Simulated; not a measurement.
# C₈H₁₉BO₂: one molecule under many settings

Aim: run C₈H₁₉BO₂ under a spread of inputs, and see what each costs and gives.

The runs use an electronic-structure code, Gaussian basis; the settings change from run to run.

## Step 1: The relaxed structure

An earlier PBE0-D4/def2-SVP relaxation fixed the geometry.

SMILES `CCCCCCCCB(O)O`, 30 atoms, charge 0, spin multiplicity 1.

Atoms are counted from 1 here; the program's logs count them from 0.

Bond lengths: C1–C2 1.520 Å, C1–H12 1.102 Å, C1–H13 1.101 Å, C1–H14 1.102 Å, C2–C3 1.522 Å, C2–H15 1.105 Å, C2–H16 1.105 Å, C3–C4 1.521 Å, C3–H17 1.106 Å, C3–H18 1.106 Å, C4–C5 1.523 Å, C4–H19 1.106 Å, C4–H20 1.104 Å, C5–C6 1.525 Å, C5–H21 1.104 Å, C5–H22 1.106 Å, C6–C7 1.524 Å, C6–H23 1.106 Å and more. Angles: C2–C1–H12 111.3°, C2–C1–H13 111.8°, C2–C1–H14 111.3°, H12–C1–H13 107.5°, H12–C1–H14 107.2°, H13–C1–H14 107.5°, C1–C2–C3 113.5°, C1–C2–H15 109.6°, C1–C2–H16 109.6°, C3–C2–H15 109.1°, C3–C2–H16 109.1°, H15–C2–H16 105.5°, C2–C3–C4 113.9°, C2–C3–H17 109.2°, C2–C3–H18 109.3°, C4–C3–H17 109.4°, C4–C3–H18 109.2°, H17–C3–H18 105.5° and more.

Coordinates:

```mol
C8H19BO2
  3D, bonds by distance, orders not assigned

 30 29  0  0  0  0  0  0  0  0999 V2000
    4.9794   -0.1570    0.0061 C   0  0
    3.5724    0.2650    0.3955 C   0  0
    2.5484    0.0597   -0.7115 C   0  0
    1.1345    0.4698   -0.3281 C   0  0
    0.1220    0.2812   -1.4500 C   0  0
   -1.3013    0.7050   -1.1056 C   0  0
   -1.9839   -0.1503   -0.0455 C   0  0
   -3.4289    0.2667    0.2373 C   0  0
   -4.1105   -0.6268    1.3382 B   0  0
   -5.1635   -1.4247    0.9868 O   0  0
   -3.5995   -0.5824    2.6065 O   0  0
    5.3393    0.4097   -0.8679 H   0  0
    5.6967    0.0058    0.8249 H   0  0
    5.0168   -1.2257   -0.2604 H   0  0
    3.2521   -0.2940    1.2928 H   0  0
    3.5731    1.3284    0.6943 H   0  0
    2.8632    0.6244   -1.6085 H   0  0
    2.5494   -1.0029   -1.0168 H   0  0
    1.1330    1.5298   -0.0136 H   0  0
    0.8234   -0.1041    0.5623 H   0  0
    0.4639    0.8499   -2.3327 H   0  0
    0.1199   -0.7792   -1.7633 H   0  0
   -1.3004    1.7596   -0.7733 H   0  0
   -1.9153    0.6834   -2.0230 H   0  0
   -1.4102   -0.1172    0.8958 H   0  0
   -1.9592   -1.2061   -0.3737 H   0  0
   -3.4370    1.3165    0.5820 H   0  0
   -4.0211    0.2351   -0.6917 H   0  0
   -5.5296   -1.9601    1.6973 H   0  0
   -4.0271   -1.1592    3.2460 H   0  0
  1  2  8  0
  1 12  8  0
  1 13  8  0
  1 14  8  0
  2  3  8  0
  2 15  8  0
  2 16  8  0
  3  4  8  0
  3 17  8  0
  3 18  8  0
  4  5  8  0
  4 19  8  0
  4 20  8  0
  5  6  8  0
  5 21  8  0
  5 22  8  0
  6  7  8  0
  6 23  8  0
  6 24  8  0
  7  8  8  0
  7 25  8  0
  7 26  8  0
  8  9  8  0
  8 27  8  0
  8 28  8  0
  9 10  8  0
  9 11  8  0
 10 29  8  0
 11 30  8  0
M  END
```

## Step 2: MP2/6-31++G**

Options: unrestricted orbitals, the search for lower states set to full.

Input file in.yaml:

```yaml
crystal:
  periodic: [false, false, false]
  atoms:
    - {symbol: C, position_ang: [4.979397, -0.157050, 0.006053]}
    - {symbol: C, position_ang: [3.572448, 0.264967, 0.395531]}
    - {symbol: C, position_ang: [2.548357, 0.059733, -0.711472]}
    - {symbol: C, position_ang: [1.134534, 0.469755, -0.328108]}
    - {symbol: C, position_ang: [0.122036, 0.281201, -1.449985]}
    - {symbol: C, position_ang: [-1.301349, 0.705011, -1.105553]}
    - {symbol: C, position_ang: [-1.983941, -0.150317, -0.045531]}
    - {symbol: C, position_ang: [-3.428918, 0.266700, 0.237255]}
    - {symbol: B, position_ang: [-4.110458, -0.626754, 1.338201]}
    - {symbol: O, position_ang: [-5.163533, -1.424718, 0.986755]}
    - {symbol: O, position_ang: [-3.599480, -0.582445, 2.606475]}
    - {symbol: H, position_ang: [5.339324, 0.409655, -0.867885]}
    - {symbol: H, position_ang: [5.696665, 0.005752, 0.824869]}
    - {symbol: H, position_ang: [5.016841, -1.225730, -0.260370]}
    - {symbol: H, position_ang: [3.252092, -0.294007, 1.292810]}
    - {symbol: H, position_ang: [3.573081, 1.328393, 0.694284]}
    - {symbol: H, position_ang: [2.863186, 0.624380, -1.608539]}
    - {symbol: H, position_ang: [2.549362, -1.002925, -1.016833]}
    - {symbol: H, position_ang: [1.133043, 1.529767, -0.013633]}
    - {symbol: H, position_ang: [0.823374, -0.104149, 0.562274]}
    - {symbol: H, position_ang: [0.463922, 0.849931, -2.332708]}
    - {symbol: H, position_ang: [0.119869, -0.779227, -1.763342]}
    - {symbol: H, position_ang: [-1.300397, 1.759598, -0.773261]}
    - {symbol: H, position_ang: [-1.915295, 0.683373, -2.022976]}
    - {symbol: H, position_ang: [-1.410242, -0.117160, 0.895756]}
    - {symbol: H, position_ang: [-1.959195, -1.206063, -0.373692]}
    - {symbol: H, position_ang: [-3.436957, 1.316539, 0.582048]}
    - {symbol: H, position_ang: [-4.021116, 0.235125, -0.691701]}
    - {symbol: H, position_ang: [-5.529594, -1.960094, 1.697323]}
    - {symbol: H, position_ang: [-4.027058, -1.159243, 3.245975]}
basis:
  gaussian: {orbitals: "6-31++G**"}
magnetization: {spin_polarized: true, initial_magnetization: 0}
hamiltonian: {xc: {name: HF}}
correlation: {method: mp2}
scf: {lower_state_search: full}
```

On the command line:

```
> dft run in.yaml --threads 4 --pin off --events-out ev --progress --plain --max-ram 6963MiB
```

Log:

```text
Functional definition: HF
  name "HF"
  cite "Fock, Z. Phys. 61, 126 (1930) doi:10.1007/BF01340294"
  parent pbe
  exchange = exact_x
  correlation = 0
2920 factors; integrals over basis functions are off by at most 1.2e-3 eV
mean field evaluation 1: about -13282.9037 eV, gradient 5.0e1 eV
mean field evaluation 2: about -13283.0953 eV, gradient 5.0e1 eV
mean field evaluation 4: about -13294.9140 eV, gradient 4.4e0 eV
mean field evaluation 8: about -13295.0486 eV, gradient 3.4e-4 eV
mean field -13295.04855090 eV, -488.5840225380 hartree, gradient 3.7e-6 eV, S^2 0.000000; 0 other end points of the search recorded, 0 dependent functions left out
11 core orbitals not correlated: weight in the atoms' cores, before any rotation towards them, 1.000 or more for the frozen orbitals, at most 0.000 for the correlated occupied ones
reference -13295.04855090 eV, -488.5840225380 hartree; 33, 33 occupied and 279, 279 virtual orbitals, 2920 factors
second order -44.24650177 eV of doubles, -0.00000000 eV of singles
Total energy: -13339.29505267 eV, -490.2100514867 hartree
```

Run time: 29 s. Hardware: 4 threads of Arm Neoverse V1, shared host; peak memory 1.8 GiB.

⟨S²⟩ 0.000.

## Step 3: B2GP-PLYP/def2-mTZVPP

Edit in.yaml of step 2 so:

```diff
@@ -34,6 +34,4 @@
 basis:
-  gaussian: {orbitals: "6-31++G**"}
-magnetization: {spin_polarized: true, initial_magnetization: 0}
-hamiltonian: {xc: {name: HF}}
-correlation: {method: mp2}
-scf: {lower_state_search: full}
+  gaussian: {orbitals: def2-mTZVPP}
+hamiltonian: {xc: {name: B2GP-PLYP}}
+scf: {omitted_lower_state_checks: [starts]}
```

Same command.

Log, cut to the lines that bear on the results:

```text
Functional definition: B2GP-PLYP
  name "B2GP-PLYP"
  cite "Karton, Tarnopolsky, Lamère, Schatz & Martin, J. Phys. Chem. A 112, 12868 (2008) doi:10.1021/jp801805p"
  cite "Becke, Phys. Rev. A 38, 3098 (1988) doi:10.1103/PhysRevA.38.3098"
  cite "Lee, Yang & Parr, Phys. Rev. B 37, 785 (1988) doi:10.1103/PhysRevB.37.785"
[...]
2929 factors; integrals over basis functions are off by at most 1.1e-3 eV
[...]
mean field -13348.50614786 eV, -490.5485529913 hartree, gradient 4.1e-6 eV, S^2 0.000000; 0 other end points of the search recorded, 0 dependent functions left out
11 core orbitals not correlated: weight in the atoms' cores, before any rotation towards them, 1.000 or more for the frozen orbitals, at most 0.000 for the correlated occupied ones
reference -13348.50634495 eV, -490.5485602345 hartree; 33, 33 occupied and 270, 270 virtual orbitals, 2929 factors
second order -53.39043237 eV of doubles, -0.00000000 eV of singles
Total energy: -13367.72690061 eV, -491.2549026266 hartree
Checks for a lower state left out: starts
```

It took 21 s on 4 threads of Arm Neoverse V1, shared host; peak memory 1.4 GiB.

## Step 4: PBE/def2-SVPD

Set apart from the defaults: multiplicity 3, atoms shaken by 0.03 Å, a point charge of -1.00 e beside it.

Input file in.yaml:

```yaml
crystal:
  periodic: [false, false, false]
  atoms:
    - {symbol: C, position_ang: [4.963534, -0.109422, 0.016919]}
    - {symbol: C, position_ang: [3.543237, 0.250078, 0.425363]}
    - {symbol: C, position_ang: [2.554878, 0.058396, -0.701386]}
    - {symbol: C, position_ang: [1.116591, 0.510874, -0.320075]}
    - {symbol: C, position_ang: [0.135727, 0.212094, -1.420828]}
    - {symbol: C, position_ang: [-1.352677, 0.685885, -1.098024]}
    - {symbol: C, position_ang: [-1.945552, -0.107920, -0.039389]}
    - {symbol: C, position_ang: [-3.392708, 0.324452, 0.186025]}
    - {symbol: B, position_ang: [-4.090034, -0.667769, 1.289327]}
    - {symbol: O, position_ang: [-5.177936, -1.393524, 0.972974]}
    - {symbol: O, position_ang: [-3.619119, -0.558924, 2.597694]}
    - {symbol: H, position_ang: [5.354996, 0.438964, -0.882597]}
    - {symbol: H, position_ang: [5.662631, 0.045160, 0.887096]}
    - {symbol: H, position_ang: [5.029479, -1.201886, -0.257614]}
    - {symbol: H, position_ang: [3.288758, -0.303549, 1.316815]}
    - {symbol: H, position_ang: [3.606819, 1.287554, 0.726893]}
    - {symbol: H, position_ang: [2.871556, 0.643995, -1.608735]}
    - {symbol: H, position_ang: [2.503311, -1.038773, -1.039310]}
    - {symbol: H, position_ang: [1.131403, 1.533058, -0.011946]}
    - {symbol: H, position_ang: [0.812844, -0.118880, 0.592293]}
    - {symbol: H, position_ang: [0.453309, 0.807383, -2.345069]}
    - {symbol: H, position_ang: [0.128708, -0.749455, -1.750496]}
    - {symbol: H, position_ang: [-1.258729, 1.758398, -0.730191]}
    - {symbol: H, position_ang: [-1.888912, 0.667583, -1.964067]}
    - {symbol: H, position_ang: [-1.394476, -0.138847, 0.879112]}
    - {symbol: H, position_ang: [-1.958541, -1.221370, -0.420733]}
    - {symbol: H, position_ang: [-3.407733, 1.331673, 0.578413]}
    - {symbol: H, position_ang: [-4.007965, 0.211596, -0.726609]}
    - {symbol: H, position_ang: [-5.471115, -1.972644, 1.765403]}
    - {symbol: H, position_ang: [-4.008434, -1.166609, 3.221190]}
basis:
  gaussian: {orbitals: def2-SVPD, point_charges: [{charge: -1.00, position_ang: [10.374, -0.574, 0.181]}]}
magnetization: {spin_polarized: true, initial_magnetization: 2}
hamiltonian: {xc: {name: PBE}}
scf: {omitted_lower_state_checks: [starts]}
output: {forces: true}
```

Same command.

Log, cut to the lines that bear on the results:

```text
Functional definition: PBE
  name "PBE"
  cite "Perdew, Burke & Ernzerhof, Phys. Rev. Lett. 77, 3865 (1996) doi:10.1103/PhysRevLett.77.3865"
  parent pbe
[...]
3097 factors; their error is unknown
[...]
mean field -13346.85121765 eV, -490.4877354281 hartree, gradient 4.7e-6 eV, S^2 2.001119; 0 other end points of the search recorded, 0 dependent functions left out
[...]
reference -13346.85130007 eV, -490.4877384568 hartree; 45, 43 occupied and 333, 335 virtual orbitals, 3097 factors
Total energy: -13346.85130007 eV, -490.4877384568 hartree
Atom 0 at     4.963534    -0.109422     0.016919 Å, force     0.863690    -1.117456    -0.526469 eV/Å
Atom 1 at     3.543237     0.250078     0.425363 Å, force     0.746797     0.222702    -0.463243 eV/Å
Atom 2 at     2.554878     0.058396    -0.701386 Å, force    -0.252914    -0.885348    -1.130979 eV/Å
[...]
Atom 21 at     0.128708    -0.749455    -1.750496 Å, force     0.052619    -3.700774    -0.750889 eV/Å
Atom 22 at    -1.258729     1.758398    -0.730191 Å, force    -0.197700    -0.571479    -0.547959 eV/Å
Atom 23 at    -1.888912     0.667583    -1.964067 Å, force    -1.876006     0.015578    -3.041515 eV/Å
Atom 24 at    -1.394476    -0.138847     0.879112 Å, force     0.679370     0.213506     0.978068 eV/Å
Atom 25 at    -1.958541    -1.221370    -0.420733 Å, force    -0.026479     1.338825     0.693189 eV/Å
Atom 26 at    -3.407733     1.331673     0.578413 Å, force    -0.286543     0.967704     0.318734 eV/Å
Atom 27 at    -4.007965     0.211596    -0.726609 Å, force    -0.132662     0.164314    -0.020555 eV/Å
Atom 28 at    -5.471115    -1.972644     1.765403 Å, force     0.071815    -0.154365    -0.200010 eV/Å
Atom 29 at    -4.008434    -1.166609     3.221190 Å, force    -1.330166    -1.203067     1.241341 eV/Å
Dipole moment:     2.744032     0.811549    -1.172367 e Å
Checks for a lower state left out: starts
```

It took 37 s on 4 threads of Arm Neoverse V1, shared host; peak memory 1 GiB.

Largest force 4.872 eV/Å, dipole 14.85 D, ⟨S²⟩ 2.001.

## Step 5: revPBE0/def2-SVP

Options: charge +1, multiplicity 2, atoms shaken by 0.03 Å.

Input file in.yaml:

```yaml
crystal:
  periodic: [false, false, false]
  atoms:
    - {symbol: C, position_ang: [5.019611, -0.106308, -0.009468]}
    - {symbol: C, position_ang: [3.554132, 0.193987, 0.383484]}
    - {symbol: C, position_ang: [2.542688, 0.090522, -0.767374]}
    - {symbol: C, position_ang: [1.160124, 0.455668, -0.286815]}
    - {symbol: C, position_ang: [0.102828, 0.287531, -1.498283]}
    - {symbol: C, position_ang: [-1.304269, 0.674149, -1.130527]}
    - {symbol: C, position_ang: [-1.938906, -0.183813, -0.043258]}
    - {symbol: C, position_ang: [-3.517446, 0.265941, 0.220484]}
    - {symbol: B, position_ang: [-4.114614, -0.573578, 1.331108]}
    - {symbol: O, position_ang: [-5.167010, -1.447870, 0.953557]}
    - {symbol: O, position_ang: [-3.646655, -0.557752, 2.619471]}
    - {symbol: H, position_ang: [5.337704, 0.380877, -0.850736]}
    - {symbol: H, position_ang: [5.713522, 0.038419, 0.870085]}
    - {symbol: H, position_ang: [4.988555, -1.197551, -0.274206]}
    - {symbol: H, position_ang: [3.265625, -0.269663, 1.333509]}
    - {symbol: H, position_ang: [3.571886, 1.328425, 0.707795]}
    - {symbol: H, position_ang: [2.877608, 0.609700, -1.584884]}
    - {symbol: H, position_ang: [2.537764, -0.981354, -1.000885]}
    - {symbol: H, position_ang: [1.129082, 1.564220, 0.014915]}
    - {symbol: H, position_ang: [0.892566, -0.065748, 0.533740]}
    - {symbol: H, position_ang: [0.490294, 0.845481, -2.310419]}
    - {symbol: H, position_ang: [0.231343, -0.772367, -1.745730]}
    - {symbol: H, position_ang: [-1.259872, 1.801091, -0.795118]}
    - {symbol: H, position_ang: [-1.941231, 0.723410, -1.970243]}
    - {symbol: H, position_ang: [-1.404145, -0.091921, 0.907538]}
    - {symbol: H, position_ang: [-2.017717, -1.236682, -0.337619]}
    - {symbol: H, position_ang: [-3.438857, 1.305927, 0.521541]}
    - {symbol: H, position_ang: [-4.024173, 0.191867, -0.698921]}
    - {symbol: H, position_ang: [-5.459486, -1.964520, 1.673043]}
    - {symbol: H, position_ang: [-4.061708, -1.122820, 3.183278]}
basis:
  gaussian: {orbitals: def2-SVP}
total_charge: 1
magnetization: {spin_polarized: true, initial_magnetization: 1}
hamiltonian: {xc: {name: revPBE0}}
```

Launched as before.

Log, cut to the lines that bear on the results:

```text
Functional definition: revPBE0
  name "revPBE0"
  cite "Zhang & Yang, Phys. Rev. Lett. 80, 890 (1998) doi:10.1103/PhysRevLett.80.890"
  cite "Adamo & Barone, J. Chem. Phys. 110, 6158 (1999) doi:10.1063/1.478522"
  cite "Perdew, Burke & Ernzerhof, Phys. Rev. Lett. 77, 3865 (1996) doi:10.1103/PhysRevLett.77.3865"
[...]
2806 factors; their error is unknown
[...]
mean field -13353.58366851 eV, -490.7351484338 hartree, gradient 1.9e-6 eV, S^2 0.752625; 20 other end points of the search recorded, 0 dependent functions left out
reference -13353.58372473 eV, -490.7351504996 hartree; 44, 43 occupied and 205, 206 virtual orbitals, 2806 factors
Total energy: -13353.58372473 eV, -490.7351504996 hartree
```

It took 2.3 min on 4 threads of Arm Neoverse V1, shared host; peak memory 2.2 GiB.

⟨S²⟩ 0.753.

## Step 6: The runs in one table

| level | charge | multiplicity | geometry | functions | energy (eV) | time |
| --- | --- | --- | --- | --- | --- | --- |
| MP2/6-31++G** | 0 | 1 | relaxed | 323 | -13339.295 | 29 s |
| B2GP-PLYP/def2-mTZVPP | 0 | 1 | relaxed | 314 | -13367.727 | 21 s |
| PBE/def2-SVPD | 0 | 3 | shaken, point charge | 378 | -13346.851 | 37 s |
| revPBE0/def2-SVP | 1 | 2 | shaken | 249 | -13353.584 | 2.3 min |

## Step 7: Outcome

| quantity | value |
| --- | --- |
| runs | 4 |
| quickest | B2GP-PLYP/def2-mTZVPP, 21 s |
| slowest | revPBE0/def2-SVP, 2.3 min |
| spread of total energies, same state and geometry | 28.4 eV |

What this shows: Run time spans a factor of 7, from B2GP-PLYP/def2-mTZVPP to revPBE0/def2-SVP. The jobs differ in tasks and options as well as level. The totals spread over 28 eV; they can't be compared across methods or bases.
